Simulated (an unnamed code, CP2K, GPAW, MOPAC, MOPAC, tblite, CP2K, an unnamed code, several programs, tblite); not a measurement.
# What cheap methods get right for WSe2

Aim: run WSe2 through methods of unlike cost and see what each gets.

Computed with MOPAC, tblite, CP2K, the unnamed code (versions at each run) (no spin polarisation, static lattice; gaps from single points on the cell relaxed beforehand with r²SCAN+rVV10, unless a step's input says otherwise).

**The experiment to reproduce.**

“Time-resolved XUV ARPES with tunable 24–33 eV laser pulses at 30 meV resolution”, 2019, pmc:6684652 reports, for a bulk crystal of WSe2: band gap 1.3 eV (indirect).

The runs below are set against these values where they give the same quantity.

### 1 The starting structure

The structure is hexagonal, space group P6_3/mmc (No. 194). Conventional cell: a = 3.300 Å, b = 3.300 Å, c = 13.150 Å, α = 90.00°, β = 90.00°, γ = 120.00°. Around W (site symmetry -6m2) lie 6 Se at 2.53 Å. Se (site symmetry 3m) is surrounded by 3 W at 2.53 Å.

Structure file:

```xyz
6
Lattice="3.2997 0.0000 0.0000 -1.6499 2.8577 0.0000 0.0000 0.0000 13.1497" Properties=species:S:1:pos:R:3 pbc="T T T"
W     1.6499    0.9526    3.2872
W     0.0000    1.9051    9.8625
Se    0.0000    1.9051    4.9527
Se    1.6499    0.9526   11.5280
Se    0.0000    1.9051    1.6217
Se    1.6499    0.9526    8.1970
```

The structure type (database structure) is imposed and need not be the compound's stable one.

### 2 PM7 (semi-empirical, MOPAC 23.2.5)

The gap of PM6 and PM7 is a difference of Hartree-Fock-like orbital energies, with no screening; it often comes out too large, and it hangs on the parameters.

File run.mop:

```
PM7 1SCF GRADIENTS AUX(PRECISION=6) THREADS=1
crystal as a cluster of 3x3x1 conventional cells

W 1.649868 1 0.952552 1 3.287203 1
W 0.000000 1 1.905104 1 9.862484 1
Se 0.000000 1 1.905104 1 4.952677 1
Se 1.649868 1 0.952552 1 11.527957 1
Se 0.000000 1 1.905104 1 1.621730 1
Se 1.649868 1 0.952552 1 8.197011 1
W 0.000000 1 3.810207 1 3.287203 1
W -1.649868 1 4.762759 1 9.862484 1
Se -1.649868 1 4.762759 1 4.952677 1
Se 0.000000 1 3.810207 1 11.527957 1
Se -1.649868 1 4.762759 1 1.621730 1
Se 0.000000 1 3.810207 1 8.197011 1
W -1.649868 1 6.667863 1 3.287203 1
W -3.299736 1 7.620414 1 9.862484 1
Se -3.299736 1 7.620414 1 4.952677 1
Se -1.649868 1 6.667863 1 11.527957 1
Se -3.299736 1 7.620414 1 1.621730 1
Se -1.649868 1 6.667863 1 8.197011 1
W 4.949604 1 0.952552 1 3.287203 1
W 3.299736 1 1.905104 1 9.862484 1
Se 3.299736 1 1.905104 1 4.952677 1
Se 4.949604 1 0.952552 1 11.527957 1
Se 3.299736 1 1.905104 1 1.621730 1
Se 4.949604 1 0.952552 1 8.197011 1
W 3.299736 1 3.810207 1 3.287203 1
W 1.649868 1 4.762759 1 9.862484 1
Se 1.649868 1 4.762759 1 4.952677 1
Se 3.299736 1 3.810207 1 11.527957 1
Se 1.649868 1 4.762759 1 1.621730 1
Se 3.299736 1 3.810207 1 8.197011 1
W 1.649868 1 6.667863 1 3.287203 1
W 0.000000 1 7.620414 1 9.862484 1
Se 0.000000 1 7.620414 1 4.952677 1
Se 1.649868 1 6.667863 1 11.527957 1
Se 0.000000 1 7.620414 1 1.621730 1
Se 1.649868 1 6.667863 1 8.197011 1
W 8.249341 1 0.952552 1 3.287203 1
W 6.599472 1 1.905104 1 9.862484 1
Se 6.599472 1 1.905104 1 4.952677 1
Se 8.249341 1 0.952552 1 11.527957 1
Se 6.599472 1 1.905104 1 1.621730 1
Se 8.249341 1 0.952552 1 8.197011 1
W 6.599472 1 3.810207 1 3.287203 1
W 4.949604 1 4.762759 1 9.862484 1
Se 4.949604 1 4.762759 1 4.952677 1
Se 6.599472 1 3.810207 1 11.527957 1
Se 4.949604 1 4.762759 1 1.621730 1
Se 6.599472 1 3.810207 1 8.197011 1
W 4.949604 1 6.667863 1 3.287203 1
W 3.299736 1 7.620414 1 9.862484 1
Se 3.299736 1 7.620414 1 4.952677 1
Se 4.949604 1 6.667863 1 11.527957 1
Se 3.299736 1 7.620414 1 1.621730 1
Se 4.949604 1 6.667863 1 8.197011 1
Tv 9.899209 1 -0.000000 1 0.000000 1
Tv -4.949604 1 8.572966 1 0.000000 1
Tv 0.000000 1 0.000000 1 13.149687 1
```

On the command line:

```console
> mopac run.mop
```

Standard output (excerpt; [...] marks lines left out):

```text
[...]
           Empirical Formula: W18 Se36  =    54 atoms
[...]
     SCF FIELD WAS ACHIEVED
[...]
                                                       MOPAC v23.2.5 Linux
          FINAL HEAT OF FORMATION =      37990.19612 KCAL/MOL =  158950.98059 KJ/MOL
          Calculated Heat of Formation is very large, re-run using keyword 'CHECK'
          H.o.F. per unit cell    =       2110.56645 KCAL, for 18 unit cells, unit cell = W1 Se2
          GRADIENT NORM           =      15164.10234          =       2063.57294 PER ATOM
          IONIZATION POTENTIAL    =          8.041506 EV
          HOMO LUMO ENERGIES (EV) =         -8.042 -2.967
          NO. OF FILLED LEVELS    =        162
          MOLECULAR WEIGHT        =       6151.8600         POINT GROUP:  C2h
          VOLUME OF UNIT CELL     =       1115.956 CUBIC ANGSTROMS
          DENSITY                 =          9.154 GRAMS/CC
[...]
                             CARTESIAN COORDINATES
   1    W        1.649868000     0.952552000     3.287203000
   2    W        0.000000000     1.905104000     9.862484000
   3   Se        0.000000000     1.905104000     4.952677000
   4   Se        1.649868000     0.952552000    11.527957000
   5   Se        0.000000000     1.905104000     1.621730000
   6   Se        1.649868000     0.952552000     8.197011000
   7    W        0.000000000     3.810207000     3.287203000
   8    W       -1.649868000     4.762759000     9.862484000
   9   Se       -1.649868000     4.762759000     4.952677000
  10   Se        0.000000000     3.810207000    11.527957000
  11   Se       -1.649868000     4.762759000     1.621730000
  12   Se        0.000000000     3.810207000     8.197011000
  13    W       -1.649868000     6.667863000     3.287203000
[...]
              NET ATOMIC CHARGES AND DIPOLE CONTRIBUTIONS
  ATOM NO.   TYPE          CHARGE      No. of ELECS.   s-Pop       p-Pop       d-Pop
    1          W           0.280603        5.7194     0.76385     1.49279     3.46275
    2          W           0.118664        5.8813     0.76799     1.59142     3.52193
    3         Se          -0.121113        6.1211     1.93078     4.19033
    4         Se          -0.154404        6.1544     1.93121     4.22319
    5         Se          -0.121225        6.1212     1.93079     4.19044
    6         Se          -0.154307        6.1543     1.93121     4.22309
    7          W           0.369981        5.6300     0.76404     1.43031     3.43567
    8          W           0.273377        5.7266     0.76513     1.49505     3.46644
    9         Se          -0.138050        6.1380     1.92908     4.20897
   10         Se          -0.156033        6.1560     1.93046     4.22557
   11         Se          -0.138127        6.1381     1.92908     4.20905
   12         Se          -0.155929        6.1559     1.93046     4.22547
[...]
 * JOB ENDED NORMALLY *
[...]
```

Gap 5.07 eV. The 54 atoms of the cluster fold only a few k-points onto the zone centre, so gap and energy may not be converged in the cluster's size. The state is unphysical (a heat of formation of +704 kcal/mol an atom), so these numbers say nothing of the crystal.

### 3 GFN1-xTB (tight binding, tblite 0.8.0)

File run.py:

```python
import json
from ase import Atoms
from ase.build import make_supercell
from ase.units import Bohr, GPa, Hartree
from tblite.interface import Calculator

atoms = Atoms(['W', 'W', 'Se', 'Se', 'Se', 'Se'],
              cell=[[3.29973623, 0.0, 0.0], [-1.64986811, 2.8576554, 0.0], [0.0, 0.0, 13.14968738]],
              scaled_positions=[[0.666666667, 0.333333333, 0.249983365], [0.333333333, 0.666666667, 0.750016635], [0.333333333, 0.666666667, 0.376638365], [0.666666667, 0.333333333, 0.876671587], [0.333333333, 0.666666667, 0.123328413], [0.666666667, 0.333333333, 0.623361635]],
              pbc=True)
cluster = make_supercell(atoms, [[3, 0, 0], [0, 3, 0], [0, 0, 1]])
calc = Calculator('GFN1-xTB', cluster.numbers, cluster.positions / Bohr, lattice=cluster.cell[:] / Bohr, periodic=cluster.pbc)
calc.set('temperature', 0.02 / Hartree)
calc.set('max-iter', 150)
res = calc.singlepoint()
levels = res.get('orbital-energies') * Hartree
nv = round(res.get('orbital-occupations').sum() / 2)
cells = len(cluster) // len(atoms)
out = {'energy_per_cell': res.get('energy') * Hartree / cells, 'homo': levels[nv - 1], 'lumo': levels[nv],
       'stress': (-res.get('virial') * Hartree / cluster.get_volume() / GPa).tolist(), 'charges': res.get('charges')[:len(atoms)].tolist(), 'electrons': 2 * nv / cells}
json.dump(out, open('results.json', 'w'))
for key, value in out.items():
    print(key, value)
```

On the command line:

```console
> python run.py
```

Standard output:

```text
------------------------------------------------------------
  cycle        total energy    energy error   density error
------------------------------------------------------------
      1     -164.4312824167  -1.6428307E+02   7.0859894E-01
      2     -164.4256301442   5.6522725E-03   4.3400468E-01
      3     -164.0812231752   3.4440697E-01   1.5306500E-01
      4     -164.4369557148  -3.5573254E-01   2.1257178E-02
      5     -164.4388987792  -1.9430644E-03   8.9441730E-03
      6     -164.4360606842   2.8380950E-03   7.1357212E-03
      7     -164.4398744844  -3.8138002E-03   8.7745322E-05
      8     -164.4398745476  -6.3147212E-08   2.4653229E-05
      9     -164.4398745485  -9.5468522E-10   1.6065861E-05
------------------------------------------------------------

energy_per_cell -497.18187823754243
homo -7.960954330116991
lumo -5.972461518505337
stress [[-1.3336213740989125, -7.666259830529777e-05, 2.345450220779752e-07], [-7.666259830515018e-05, -1.3337096709976057, -1.3541486719900202e-07], [2.3454502218349112e-07, -1.3541486767097103e-07, -3.9019823192238157]]
charges [0.13654813064006133, 0.13654813063986038, -0.06825960174657354, -0.06825936668419028, -0.06825936668421688, -0.06825960174633913]
electrons 36.0
```

Gap 1.99 eV; pressure -2.2 GPa. The 54 atoms of the cluster fold only a few k-points onto the zone centre, so gap and energy may not be converged in the cluster's size.

Further single points at scaled volumes (the reference cell, shape and fractional coordinates held; logs not shown):

```tsv
volume (Å³/atom)	energy (meV/atom, from the lowest)
18.19	103.0
19.43	12.4
20.67	0.0
21.91	39.5
23.15	114.2
```

A third-order Birch-Murnaghan fit gives V₀ = 20.28 Å³ an atom and B₀ = 124 GPa, with shape and fractional coordinates held. Such scaling stretches the stiff bonds within layers or molecular units too, so it hides the weak binding between them and B₀ can lie far above the relaxed modulus.

### 4 GFN2-xTB (tight binding, tblite 0.8.0)

File run.py:

```python
import json
from ase import Atoms
from ase.build import make_supercell
from ase.units import Bohr, GPa, Hartree
from tblite.interface import Calculator

atoms = Atoms(['W', 'W', 'Se', 'Se', 'Se', 'Se'],
              cell=[[3.29973623, 0.0, 0.0], [-1.64986811, 2.8576554, 0.0], [0.0, 0.0, 13.14968738]],
              scaled_positions=[[0.666666667, 0.333333333, 0.249983365], [0.333333333, 0.666666667, 0.750016635], [0.333333333, 0.666666667, 0.376638365], [0.666666667, 0.333333333, 0.876671587], [0.333333333, 0.666666667, 0.123328413], [0.666666667, 0.333333333, 0.623361635]],
              pbc=True)
cluster = make_supercell(atoms, [[3, 0, 0], [0, 3, 0], [0, 0, 1]])
calc = Calculator('GFN2-xTB', cluster.numbers, cluster.positions / Bohr, lattice=cluster.cell[:] / Bohr, periodic=cluster.pbc)
calc.set('temperature', 0.02 / Hartree)
calc.set('max-iter', 150)
res = calc.singlepoint()
levels = res.get('orbital-energies') * Hartree
nv = round(res.get('orbital-occupations').sum() / 2)
cells = len(cluster) // len(atoms)
out = {'energy_per_cell': res.get('energy') * Hartree / cells, 'homo': levels[nv - 1], 'lumo': levels[nv],
       'stress': (-res.get('virial') * Hartree / cluster.get_volume() / GPa).tolist(), 'charges': res.get('charges')[:len(atoms)].tolist(), 'electrons': 2 * nv / cells}
json.dump(out, open('results.json', 'w'))
for key, value in out.items():
    print(key, value)
```

On the command line:

```console
> python run.py
```

Standard output:

```text
------------------------------------------------------------
  cycle        total energy    energy error   density error
------------------------------------------------------------
      1     -159.4630817253  -1.6000749E+02   5.9643241E-01
      2     -69.57425329153   8.9888828E+01   3.5529452E+00
      3     -158.1148952207  -8.8540642E+01   1.9839491E-01
      4     -151.7894442285   6.3254510E+00   4.7904978E-01
      5     -162.5810858321  -1.0791642E+01   1.1068749E-01
      6     -162.6073480083  -2.6262176E-02   3.9595943E-02
      7     -162.6343382776  -2.6990269E-02   1.9029753E-02
      8     -162.6395144565  -5.1761789E-03   2.3773532E-02
      9     -162.6587821123  -1.9267656E-02   5.5280282E-03
     10     -162.6595330653  -7.5095300E-04   5.0654828E-03
     11     -162.6597062512  -1.7318587E-04   3.3568296E-03
     12     -162.6596436774   6.2573731E-05   3.2976582E-03
     13     -162.6594796630   1.6401440E-04   3.4515572E-03
     14     -162.6594870835  -7.4204869E-06   3.0791620E-03
     15     -162.6595507575  -6.3673976E-05   2.9067917E-03
     16     -162.6599172504  -3.6649292E-04   1.4000985E-03
     17     -162.6599472102  -2.9959797E-05   1.2725655E-03
     18     -162.6600665039  -1.1929372E-04   6.0843676E-04
     19     -162.6600919829  -2.5479013E-05   1.7742720E-04
     20     -162.6600924501  -4.6716775E-07   1.8311524E-04
     21     -162.6600930326  -5.8247241E-07   1.3296283E-04
     22     -162.6600937395  -7.0695941E-07   5.7445120E-05
     23     -162.6600937912  -5.1674789E-08   4.5679695E-05
     24     -162.6600938049  -1.3668142E-08   4.4401634E-05
     25     -162.6600938850  -8.0081946E-08   3.7239350E-06
------------------------------------------------------------

energy_per_cell -491.80073394041574
homo -9.2944398381446
lumo -8.374895398509508
stress [[2.666728989504723, -9.373231890404766e-06, 1.8670185844276748e-07], [-9.37323189034041e-06, 2.6667197177418767, -3.1008165233496113e-07], [1.8670185856759915e-07, -3.100816523821515e-07, -1.6130539049347241]]
charges [0.038265049385787786, 0.03826505486504672, -0.019116207597293905, -0.019145934172483732, -0.01914593333923314, -0.019116208483243448]
electrons 36.0
```

Gap 0.92 eV; pressure 1.2 GPa. The 54 atoms of the cluster fold only a few k-points onto the zone centre, so gap and energy may not be converged in the cluster's size.

Further single points at scaled volumes (the reference cell, shape and fractional coordinates held; logs not shown):

```tsv
volume (Å³/atom)	energy (meV/atom, from the lowest)
18.19	123.7
19.43	32.4
20.67	0.0
21.91	7.2
23.15	38.5
```

A third-order Birch-Murnaghan fit gives V₀ = 21.01 Å³ an atom and B₀ = 74 GPa, with shape and fractional coordinates held. Such scaling stretches the stiff bonds within layers or molecular units too, so it hides the weak binding between them and B₀ can lie far above the relaxed modulus.

### 5 PBE/SZV (small basis, CP2K 2026.2)

A small atomic basis brings errors of its own in gap and pressure, and the grid adds noise to the pressure.

File run.inp:

```
&GLOBAL
 PROJECT run
 RUN_TYPE ENERGY_FORCE
 PRINT_LEVEL LOW
&END GLOBAL
&FORCE_EVAL
 METHOD QS
 STRESS_TENSOR ANALYTICAL
 &DFT
  BASIS_SET_FILE_NAME BASIS_MOLOPT
  POTENTIAL_FILE_NAME GTH_POTENTIALS
  &QS
   EXTRAPOLATION USE_GUESS
  &END QS
  &MGRID
   CUTOFF 350
   REL_CUTOFF 50
  &END MGRID
  &XC
   &XC_FUNCTIONAL PBE
   &END XC_FUNCTIONAL
  &END XC
  &KPOINTS
   SCHEME MONKHORST-PACK 5 5 3
   SYMMETRY F
   FULL_GRID F
  &END KPOINTS
  &SCF
   ADDED_MOS 12
   EPS_SCF 1e-6
   MAX_SCF 80
   &DIAGONALIZATION
   &END DIAGONALIZATION
   &MIXING
    METHOD BROYDEN_MIXING
    ALPHA 0.3
   &END MIXING
   &SMEAR
    METHOD FERMI_DIRAC
    ELECTRONIC_TEMPERATURE [K] 232
   &END SMEAR
   &PRINT
    &ITERATION_INFO
    &END ITERATION_INFO
   &END PRINT
  &END SCF
  &PRINT
   &BAND_STRUCTURE
    FILE_NAME bands.bs
    ADDED_MOS 6
    &KPOINT_SET
     UNITS B_VECTOR
     SPECIAL_POINT 0.00000000 0.00000000 0.00000000
     NPOINTS 0
    &END KPOINT_SET
    &KPOINT_SET
     UNITS B_VECTOR
     SPECIAL_POINT 0.50000000 0.00000000 0.00000000
     NPOINTS 0
    &END KPOINT_SET
    &KPOINT_SET
     UNITS B_VECTOR
     SPECIAL_POINT 0.33333333 0.33333333 0.00000000
     NPOINTS 0
    &END KPOINT_SET
    &KPOINT_SET
     UNITS B_VECTOR
     SPECIAL_POINT 0.00000000 0.00000000 0.50000000
     NPOINTS 0
    &END KPOINT_SET
    &KPOINT_SET
     UNITS B_VECTOR
     SPECIAL_POINT 0.50000000 0.00000000 0.50000000
     NPOINTS 0
    &END KPOINT_SET
    &KPOINT_SET
     UNITS B_VECTOR
     SPECIAL_POINT 0.33333333 0.33333333 0.50000000
     NPOINTS 0
    &END KPOINT_SET
    &KPOINT_SET
     UNITS B_VECTOR
     SPECIAL_POINT 0.17968700 0.17968800 0.00000000
     NPOINTS 0
    &END KPOINT_SET
    &KPOINT_SET
     UNITS B_VECTOR
     SPECIAL_POINT 0.25000000 0.00000000 0.00000000
     NPOINTS 0
    &END KPOINT_SET
    &KPOINT_SET
     UNITS B_VECTOR
     SPECIAL_POINT 0.00000000 0.25000000 0.00000000
     NPOINTS 0
    &END KPOINT_SET
    &KPOINT_SET
     UNITS B_VECTOR
     SPECIAL_POINT 0.00000000 0.00000000 0.25000000
     NPOINTS 0
    &END KPOINT_SET
    &KPOINT_SET
     UNITS B_VECTOR
     SPECIAL_POINT 0.25000000 0.25000000 0.00000000
     NPOINTS 0
    &END KPOINT_SET
    &KPOINT_SET
     UNITS B_VECTOR
     SPECIAL_POINT 0.25000000 0.00000000 0.25000000
     NPOINTS 0
    &END KPOINT_SET
    &KPOINT_SET
     UNITS B_VECTOR
     SPECIAL_POINT 0.00000000 0.25000000 0.25000000
     NPOINTS 0
    &END KPOINT_SET
    &KPOINT_SET
     UNITS B_VECTOR
     SPECIAL_POINT 0.25000000 0.25000000 0.25000000
     NPOINTS 0
    &END KPOINT_SET
   &END BAND_STRUCTURE
  &END PRINT
 &END DFT
 &SUBSYS
  &CELL
   A 3.29973623 0.00000000 0.00000000
   B -1.64986811 2.85765540 0.00000000
   C -0.00000000 0.00000000 13.14968738
  &END CELL
  &COORD
   SCALED
   W 0.66666667 0.33333333 0.24998337
   W 0.33333333 0.66666667 0.75001663
   Se 0.33333333 0.66666667 0.37663836
   Se 0.66666667 0.33333333 0.87667159
   Se 0.33333333 0.66666667 0.12332841
   Se 0.66666667 0.33333333 0.62336164
  &END COORD
  &KIND W
   BASIS_SET SZV-MOLOPT-SR-GTH
   POTENTIAL GTH-PBE
  &END KIND
  &KIND Se
   BASIS_SET SZV-MOLOPT-SR-GTH
   POTENTIAL GTH-PBE
  &END KIND
 &END SUBSYS
 &PRINT
  &STRESS_TENSOR
  &END STRESS_TENSOR
  &FORCES
  &END FORCES
 &END PRINT
&END FORCE_EVAL
```

On the command line:

```console
> cp2k.psmp -i run.inp
```

Standard output (excerpt; [...] marks lines left out):

```text
[...]
 CP2K| version string:                                       CP2K version 2026.2
[...]
                             - Atoms:                                          6
[...]
                             - Spherical basis functions:                     36
[...]
 Number of electrons:                                                         52
[...]
     1 NoMix/Diag. 0.30E+00     1.52918626      -175.0434840688 -1.75E+02
[...]
    13 Broy./Diag. 0.30E+00     0.00000035      -173.9991016046  4.82E-06
  *** SCF run converged in    13 steps ***
[...]
  Overlap energy of the core charge distribution:               0.00000002552944
  Self energy of the core charge distribution:               -284.43021706525235
  Core Hamiltonian energy:                                     64.85452065971607
  Hartree energy:                                              69.76939241023410
  Exchange-correlation energy:                                -24.19279763486587
  Electronic entropic energy:                                  -0.00000000000021
  Fermi energy:                                                 0.32847931741021
  Total energy:                                              -173.99910160463881
  Total energy (extrapolated to T->0):                       -173.99910160463870
[...]
 ENERGY| Total FORCE_EVAL ( QS ) energy [hartree]           -173.999100628867836
 FORCES| Atomic forces [hartree/bohr]
 FORCES|   Atom     x               y               z               |f|
 FORCES|      1 -1.41978658E-08 -1.75036228E-09  1.71307082E-06   1.71313055E-06
 FORCES|      2  1.41978722E-08  5.90714757E-10 -1.70440124E-06   1.70446048E-06
 FORCES|      3  6.28321406E-09 -1.77732262E-09  2.97304720E-02   2.97304720E-02
 FORCES|      4 -6.28080526E-09  2.35984460E-09  2.97215397E-02   2.97215397E-02
 FORCES|      5  6.28080820E-09 -1.85747556E-09 -2.97215427E-02   2.97215427E-02
 FORCES|      6 -6.28321293E-09  2.43458496E-09 -2.97304776E-02   2.97304776E-02
 FORCES| Sum     1.05188109E-14 -1.61347582E-14  1.03496378E-12
 FORCES| Total atomic force                                       1.03514299E-12
[...]
```

It took 8 s on 2 threads of Arm Neoverse V1, shared host; peak memory 0.29 GiB.

Gap 0.85 eV; pressure 14.4 GPa.

Further single points at scaled volumes (the reference cell, shape and fractional coordinates held; logs not shown):

```tsv
volume (Å³/atom)	energy (meV/atom, from the lowest)
18.19	511.4
19.43	248.5
20.67	93.4
21.91	17.5
23.15	0.0
```

A third-order Birch-Murnaghan fit gives V₀ = 22.97 Å³ an atom and B₀ = 108 GPa, with shape and fractional coordinates held. Such scaling stretches the stiff bonds within layers or molecular units too, so it hides the weak binding between them and B₀ can lie far above the relaxed modulus.

(Part 1 of 2 ends here.)
